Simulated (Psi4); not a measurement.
# C2H3Br (vinyl bromide): M06-L/aug-cc-pVDZ, part 2 of 2

Psi4 1.11. The steps go on from the part before.

## 3. The triplet: energy and forces at UM06-L/aug-cc-pVDZ

File job.dat:

```
memory 1.6 GB

molecule system {
  0 3
  C
  C 1 1.31868
  Br 2 1.881025 1 123.38309
  H 1 1.082634 2 122.4794 3 0.00055
  H 1 1.084245 4 118.13206 2 -179.99959
  H 2 1.081788 1 124.05378 4 -179.99945
  symmetry c1
}

set globals {
  basis aug-cc-pVDZ
  reference uks
  puream true
  e_convergence 1e-09
  d_convergence 1e-08
  scf_type pk
  dft_radial_points 99
  dft_spherical_points 590
  maxiter 100
}

result, w = gradient("m06-l", return_wfn=True)
oeprop(w, "MULLIKEN_CHARGES", "QUADRUPOLE", "DIPOLE", title="M06-L")
```

On the command line:

```sh
psi4 -i job.dat -o job.out -n 1
```

job.out:

```text
Psi4 1.11 release

gradient() will perform analytic gradient computation.

   => Loading Basis Set <=

    Name: AUG-CC-PVDZ
    Role: ORBITAL
    Keyword: BASIS

         ---------------------------------------------------------
                                   SCF
                              UKS Reference
                        1 Threads,   1525 MiB Core
         ---------------------------------------------------------

  ==> Geometry <==

    Molecular point group: c1
    Full point group: C1

    Geometry (in Angstrom), charge = 0, multiplicity = 3:

       Center              X                  Y                   Z               Mass
    ------------   -----------------  -----------------  -----------------  -----------------
         C            0.000000062220     1.161204619585    -1.910391927506    12.000000000000
         C            0.000000062220     1.161204619585    -0.591711927506    12.000000000000
         BR           0.000000062220    -0.409470617053     0.443292590183    78.918337600000
         H           -0.000008704767     0.247911281371    -2.491762425771     1.007825032230
         H            0.000002288732     2.105920279166    -2.442462921418     1.007825032230
         H            0.000000062220     2.057479313516     0.014057789435     1.007825032230

  Running in c1 symmetry.

  Rotational constants: A =      1.85550  B =      0.13923  C =      0.12951 [cm^-1]
  Rotational constants: A =  55626.45688  B =   4173.89772  C =   3882.57132 [MHz]
  Nuclear repulsion =  145.186772304885039

  Charge       = 0
  Multiplicity = 3
  Electrons    = 50
  Nalpha       = 26
  Nbeta        = 24

  ==> Algorithm <==

  SCF Algorithm Type is PK.
  DIIS enabled.
  MOM disabled.
  Fractional occupation disabled.
  Guess Type is SAD.
  Energy threshold   = 1.00e-09
  Density threshold  = 1.00e-08
  Integral threshold = 1.00e-12

  ==> Primary Basis <==

  Basis Set: AUG-CC-PVDZ
    Blend: AUG-CC-PVDZ
    Number of shells: 47
    Number of basis functions: 109
    Number of Cartesian functions: 116
    Spherical Harmonics?: true
    Max angular momentum: 2

  ==> DFT Potential <==

   => LibXC <=

    Version 7.1.2

   => Composite Functional: M06-L <=

    M06-L Meta-GGA XC Functional

    Deriv               =              1
    GGA                 =           TRUE
    Meta                =           TRUE

    Exchange Hybrid     =          FALSE
    MP2 Hybrid          =          FALSE

   => Exchange Functionals <=

    1.0000   XC_MGGA_X_M06_L

   => Correlation Functionals <=

    1.0000   XC_MGGA_C_M06_L

   => LibXC Density Thresholds  <==

    XC_MGGA_C_M06_L:  1.00E-12
    XC_MGGA_X_M06_L:  1.00E-15

   => Molecular Quadrature <=

    Radial Scheme          =       TREUTLER
    Pruning Scheme         =           NONE
    Nuclear Scheme         =       TREUTLER

    Blocking Scheme        =         OCTREE
    BS radius alpha        =              1
    Pruning alpha          =              1
    Radial Points          =             99
    Spherical Points       =            590
    Total Points           =         336908
    Total Blocks           =           2482
    Max Points             =            256
    Max Functions          =            109
    Weights Tolerance      =       1.00E-15

  ==> Integral Setup <==

  Using in-core PK algorithm.
   Calculation information:
      Number of atoms:                   6
      Number of AO shells:              47
      Number of primitives:            164
      Number of atomic orbitals:       116
      Number of basis functions:       109

      Integral cutoff                 1.00e-12
      Number of threads:                 1

  Performing in-core PK
  Using 35946020 doubles for integral storage.
  We computed 635642 shell quartets total.
  Whereas there are 636756 unique shell quartets.

  ==> DiskJK: Disk-Based J/K Matrices <==

    J tasked:                  Yes
    K tasked:                   No
    wK tasked:                  No
    Memory [MiB]:             1076
    Schwarz Cutoff:          1E-12

  Cached 2.7% of DFT collocation blocks in 0.066 [GiB].

  Minimum eigenvalue in the overlap matrix is 8.5656780550E-05.
  Reciprocal condition number of the overlap matrix is 9.4991232100E-06.
    Using symmetric orthogonalization.

  ==> Pre-Iterations <==

  SCF Guess: Superposition of Atomic Densities via on-the-fly atomic UHF (no occupation information).

   -------------------------
    Irrep   Nso     Nmo
   -------------------------
     A        109     109
   -------------------------
    Total     109     109
   -------------------------

  ==> Iterations <==

                        Total Energy        Delta E     RMS |[F,P]|

   @UKS iter SAD: -2650.21878926556019   -2.65022e+03   0.00000e+00
   @UKS iter   1: -2650.99465113598808   -7.75862e-01   1.08777e-02 DIIS/ADIIS
   @UKS iter   2: -2645.28788419896000    5.70677e+00   2.17517e-02 DIIS/ADIIS
   @UKS iter   3: -2651.81332946846578   -6.52545e+00   2.49179e-03 DIIS/ADIIS
   @UKS iter   4: -2651.83118580088740   -1.78563e-02   1.91610e-03 DIIS/ADIIS
   @UKS iter   5: -2651.85663373435682   -2.54479e-02   3.06362e-04 DIIS/ADIIS
   @UKS iter   6: -2651.85720577457960   -5.72040e-04   1.52000e-04 DIIS/ADIIS
   @UKS iter   7: -2651.85736526986693   -1.59495e-04   4.29277e-05 DIIS
   @UKS iter   8: -2651.85737927112632   -1.40013e-05   1.80066e-05 DIIS
   @UKS iter   9: -2651.85738199778325   -2.72666e-06   4.45296e-06 DIIS
   @UKS iter  10: -2651.85738222514419   -2.27361e-07   1.72771e-06 DIIS
   @UKS iter  11: -2651.85738224866463   -2.35204e-08   6.03055e-07 DIIS
   @UKS iter  12: -2651.85738225219029   -3.52566e-09   1.00934e-07 DIIS
   @UKS iter  13: -2651.85738225230489   -1.14596e-10   2.78939e-08 DIIS
   @UKS iter  14: -2651.85738225231398   -9.09495e-12   1.36752e-08 DIIS
   @UKS iter  15: -2651.85738225231717   -3.18323e-12   1.51054e-09 DIIS
  Energy and wave function converged.

  ==> Post-Iterations <==

   Electrons on quadrature grid:
      Nalpha   =   26.0000000898 ; deviation = 8.981e-08
      Nbeta    =   24.0000002734 ; deviation = 2.734e-07
      Ntotal   =   50.0000003633 ; deviation = 3.633e-07

   @Spin Contamination Metric:   1.263423973E-02
   @S^2 Expected:                2.000000000E+00
   @S^2 Observed:                2.012634240E+00
   @S   Expected:                1.000000000E+00
   @S   Observed:                1.000000000E+00

    Orbital Energies [Eh]
    ---------------------

    Alpha Occupied:

       1A   -482.207989     2A    -62.463013     3A    -56.169818
       4A    -56.168121     5A    -56.166366     6A    -10.104945
       7A    -10.073016     8A     -8.751464     9A     -6.523743
      10A     -6.514991    11A     -6.509887    12A     -2.592960
      13A     -2.591735    14A     -2.588063    15A     -2.581385
      16A     -2.580959    17A     -0.821357    18A     -0.732107
      19A     -0.561203    20A     -0.458173    21A     -0.419733
      22A     -0.360011    23A     -0.347778    24A     -0.282402
      25A     -0.278152    26A     -0.088201

    Alpha Virtual:

      27A     -0.030540    28A     -0.009604    29A      0.006238
      30A      0.012105    31A      0.050861    32A      0.058499
      33A      0.071714    34A      0.081774    35A      0.086573
      36A      0.092025    37A      0.095377    38A      0.103107
      39A      0.120914    40A      0.127035    41A      0.145116
      42A      0.183347    43A      0.192699    44A      0.208299
      45A      0.212936    46A      0.251071    47A      0.257970
      48A      0.281661    49A      0.293284    50A      0.311388
      51A      0.318328    52A      0.322611    53A      0.358997
      54A      0.386668    55A      0.393773    56A      0.430705
      57A      0.436923    58A      0.446790    59A      0.482308
      60A      0.490705    61A      0.502540    62A      0.513360
      63A      0.529133    64A      0.543326    65A      0.554624
      66A      0.576772    67A      0.591569    68A      0.633683
      69A      0.636375    70A      0.676391    71A      0.682907
      72A      0.730815    73A      0.761658    74A      0.772869
      75A      0.853610    76A      0.893760    77A      0.941569
      78A      0.970908    79A      0.987352    80A      1.005188
      81A      1.020770    82A      1.033498    83A      1.115602
      84A      1.178090    85A      1.263169    86A      1.265481
      87A      1.282908    88A      1.330550    89A      1.368047
      90A      1.481189    91A      1.528200    92A      1.553379
      93A      1.614121    94A      1.671439    95A      1.719924
      96A      1.756797    97A      1.802492    98A      1.854997
      99A      1.860861   100A      1.925723   101A      2.045959
     102A      2.137018   103A      2.184530   104A      2.250403
     105A      2.431380   106A      2.490921   107A      2.561995
     108A      2.919266   109A      3.080252

    Beta Occupied:

       1A   -482.207451     2A    -62.462731     3A    -56.169599
       4A    -56.166801     5A    -56.166034     6A    -10.092493
       7A    -10.059943     8A     -8.751007     9A     -6.523533
      10A     -6.513921    11A     -6.509571    12A     -2.592718
      13A     -2.590939    14A     -2.587948    15A     -2.580613
      16A     -2.580264    17A     -0.790289    18A     -0.695228
      19A     -0.520991    20A     -0.441232    21A     -0.403904
      22A     -0.334535    23A     -0.301837    24A     -0.277691

    Beta Virtual:

      25A     -0.190495    26A     -0.013713    27A      0.009239
      28A      0.012175    29A      0.032375    30A      0.041359
      31A      0.075026    32A      0.082372    33A      0.089688
      34A      0.093710    35A      0.103143    36A      0.110459
      37A      0.116996    38A      0.132996    39A      0.142586
      40A      0.150602    41A      0.159090    42A      0.183397
      43A      0.197841    44A      0.216580    45A      0.223605
      46A      0.255752    47A      0.263897    48A      0.288965
      49A      0.311085    50A      0.315679    51A      0.323570
      52A      0.344899    53A      0.365018    54A      0.417559
      55A      0.430987    56A      0.442963    57A      0.445163
      58A      0.460768    59A      0.471229    60A      0.496533
      61A      0.505390    62A      0.518929    63A      0.521803
      64A      0.543790    65A      0.559235    66A      0.578246
      67A      0.599579    68A      0.640992    69A      0.659666
      70A      0.659746    71A      0.687546    72A      0.732806
      73A      0.751631    74A      0.770250    75A      0.867626
      76A      0.889964    77A      0.939583    78A      0.983437
      79A      0.991785    80A      0.996744    81A      1.023600
      82A      1.040202    83A      1.113831    84A      1.169427
      85A      1.229694    86A      1.273411    87A      1.282057
      88A      1.334590    89A      1.354536    90A      1.474973
      91A      1.523359    92A      1.536858    93A      1.569850
      94A      1.681340    95A      1.689439    96A      1.761318
      97A      1.781662    98A      1.814998    99A      1.867462
     100A      1.909096   101A      2.086933   102A      2.175572
     103A      2.194447   104A      2.248116   105A      2.415334
     106A      2.475130   107A      2.508571   108A      2.846561
     109A      3.007866

    Final Occupation by Irrep:
              A
    DOCC [    24 ]
    SOCC [     2 ]
    NA   [    26 ]
    NB   [    24 ]

  @UKS Final Energy: -2651.85738225231717

   => Energetics <=

    Nuclear Repulsion Energy =            145.1867723048850394
    One-Electron Energy =               -3973.4785186757871998
    Two-Electron Energy =                1279.6119270928172682
    DFT Exchange-Correlation Energy =    -103.1775629742321456
    Empirical Dispersion Energy =           0.0000000000000000
    VV10 Nonlocal Energy =                  0.0000000000000000
    Total Energy =                      -2651.8573822523171657

  UHF NO Occupations:
  HONO-2 :   24  A 1.9978412
  HONO-1 :   25  A 1.0000000
  HONO-0 :   26  A 1.0000000
  LUNO+0 :   27  A 0.0021588
  LUNO+1 :   28  A 0.0014293
  LUNO+2 :   29  A 0.0013035
  LUNO+3 :   30  A 0.0006368

Computation Completed

Properties will be evaluated at   0.000000,   0.000000,   0.000000 [a0]

Properties computed using the SCF density matrix

 Multipole Moments:

 ------------------------------------------------------------------------------------
     Multipole            Electronic (a.u.)      Nuclear  (a.u.)        Total (a.u.)
 ------------------------------------------------------------------------------------

 L = 1.  Multiply by 2.5417464519 to convert [e a0] to [Debye]
 Dipole X            :          0.0000042           -0.0000065           -0.0000023
 Dipole Y            :         -7.3516907            7.5859176            0.2342269
 Dipole Z            :          8.2917331           -8.3479597           -0.0562267
 Magnitude           :                                                    0.2408810

 ------------------------------------------------------------------------------------

	total time  =        133 seconds =       2.22 minutes

         ------------------------------------------------------------
                                   SCF GRAD
         ------------------------------------------------------------

  ==> Geometry <==

    Molecular point group: c1
    Full point group: C1

    Geometry (in Angstrom), charge = 0, multiplicity = 3:

       Center              X                  Y                   Z               Mass
    ------------   -----------------  -----------------  -----------------  -----------------
         C            0.000000062220     1.161204619585    -1.910391927506    12.000000000000
         C            0.000000062220     1.161204619585    -0.591711927506    12.000000000000
         BR           0.000000062220    -0.409470617053     0.443292590183    78.918337600000
         H           -0.000008704767     0.247911281371    -2.491762425771     1.007825032230
         H            0.000002288732     2.105920279166    -2.442462921418     1.007825032230
         H            0.000000062220     2.057479313516     0.014057789435     1.007825032230

  Nuclear repulsion =  145.186772304885039

  ==> Basis Set <==

  Basis Set: AUG-CC-PVDZ
    Blend: AUG-CC-PVDZ
    Number of shells: 47
    Number of basis functions: 109
    Number of Cartesian functions: 116
    Spherical Harmonics?: true
    Max angular momentum: 2

  ==> DirectJKGrad: Integral-Direct SCF Gradients <==

    Gradient:                    1
    J tasked:                  Yes
    K tasked:                   No
    wK tasked:                  No
    Integrals threads:           1
    Schwarz Cutoff:          1E-12

  ==> DFT Potential <==

   => LibXC <=

    Version 7.1.2

   => Composite Functional: M06-L <=

    M06-L Meta-GGA XC Functional

    Deriv               =              1
    GGA                 =           TRUE
    Meta                =           TRUE

    Exchange Hybrid     =          FALSE
    MP2 Hybrid          =          FALSE

   => Exchange Functionals <=

    1.0000   XC_MGGA_X_M06_L

   => Correlation Functionals <=

    1.0000   XC_MGGA_C_M06_L

   => LibXC Density Thresholds  <==

    XC_MGGA_C_M06_L:  1.00E-12
    XC_MGGA_X_M06_L:  1.00E-15

   => Molecular Quadrature <=

    Radial Scheme          =       TREUTLER
    Pruning Scheme         =           NONE
    Nuclear Scheme         =       TREUTLER

    Blocking Scheme        =         OCTREE
    BS radius alpha        =              1
    Pruning alpha          =              1
    Radial Points          =             99
    Spherical Points       =            590
    Total Points           =         336908
    Total Blocks           =           2482
    Max Points             =            256
    Max Functions          =            109
    Weights Tolerance      =       1.00E-15

  -Total Gradient:
     Atom            X                  Y                   Z
    ------   -----------------  -----------------  -----------------
       1       -0.000000228105     0.008537278528     0.183168186254
       2        0.000000236222     0.003344187796    -0.198267773743
       3       -0.000000226229    -0.010810850325     0.011258003902
       4        0.000000305364     0.001123647976     0.004742553807
       5       -0.000000218424    -0.001288603311     0.004039758690
       6        0.000000130106    -0.000820426435    -0.005017868963

	total time  =         69 seconds =       1.15 minutes

Properties will be evaluated at   0.000000,   0.000000,   0.000000 [a0]

Properties computed using the M06-L density matrix

 Multipole Moments:

 ------------------------------------------------------------------------------------
     Multipole            Electronic (a.u.)      Nuclear  (a.u.)        Total (a.u.)
 ------------------------------------------------------------------------------------

 L = 1.  Multiply by 2.5417464519 to convert [e a0] to [Debye]
 Dipole X            :          0.0000042           -0.0000065           -0.0000023
 Dipole Y            :         -7.3516907            7.5859176            0.2342269
 Dipole Z            :          8.2917331           -8.3479597           -0.0562267
 Magnitude           :                                                    0.2408810

 L = 2.  Multiply by 1.3450342976 to convert [e a0^2] to [Debye ang]
 Quadrupole XX       :        -24.5447138            0.0000000          -24.5447138
 Quadrupole XY       :         -0.0000044            0.0000099            0.0000055
 Quadrupole XZ       :         -0.0000487            0.0000576            0.0000090
 Quadrupole YY       :       -130.8681751          109.9125613          -20.9556138
 Quadrupole YZ       :        104.7148360         -105.4114312           -0.6965952
 Quadrupole ZZ       :       -176.6247892          153.7372545          -22.8875347
 Traceless XX        :         86.1345122          -87.8832719           -1.7487597
 Traceless YY        :        -20.1889491           22.0292894            1.8403403
 Traceless ZZ        :        -65.9455631           65.8539826           -0.0915806

 ------------------------------------------------------------------------------------
  Mulliken Charges: (a.u.)
   Center  Symbol    Alpha    Beta     Spin     Total
       1     C     3.25420  2.04215  1.21205  0.70365
       2     C     3.41817  2.45850  0.95967  0.12333
       3    BR    17.47604 17.28221  0.19383  0.24175
       4     H     0.62586  0.74980 -0.12394 -0.37566
       5     H     0.55683  0.68144 -0.12461 -0.23826
       6     H     0.66890  0.78591 -0.11700 -0.45481

   Total alpha = 26.00000, Total beta = 24.00000, Total charge = -0.00000

    Psi4 run time: 0:03:23.32
```

Wall time 3.4 min (1 thread of Intel Xeon Platinum 8259CL at 2.50GHz (Skylake/Cascade Lake), shared host); peak memory 0.77 GiB.

## 4. What came out

What follows sums up all 2 parts.

At M06-L/aug-cc-pVDZ:

| quantity | value |
| --- | --- |
| singlet: total energy | -2652.01174 Eh |
| singlet: dipole moment | 1.39 D |
| singlet: HOMO energy | -6.49 eV |
| singlet: LUMO energy | -1.14 eV |
| singlet: HOMO–LUMO gap | 5.35 eV |
| triplet: total energy | -2651.85738 Eh |
| triplet: dipole moment | 0.61 D |
| triplet: HOMO energy (highest over α and β) | -2.40 eV |
| triplet: ⟨S²⟩ | 2.013 |
| triplet: largest force on an atom | 10.197 eV/Å |
| vertical energy of the triplet above the singlet | 4.200 eV |

**Reading.** At this shape the triplet lies 4.20 eV (97 kcal/mol) above the singlet. At M06-L/aug-cc-pVDZ: Experiment gives 1.42 D for the dipole moment (NIST CCCBDB), so the computed value is 0.03 D (2.2 %) too low.
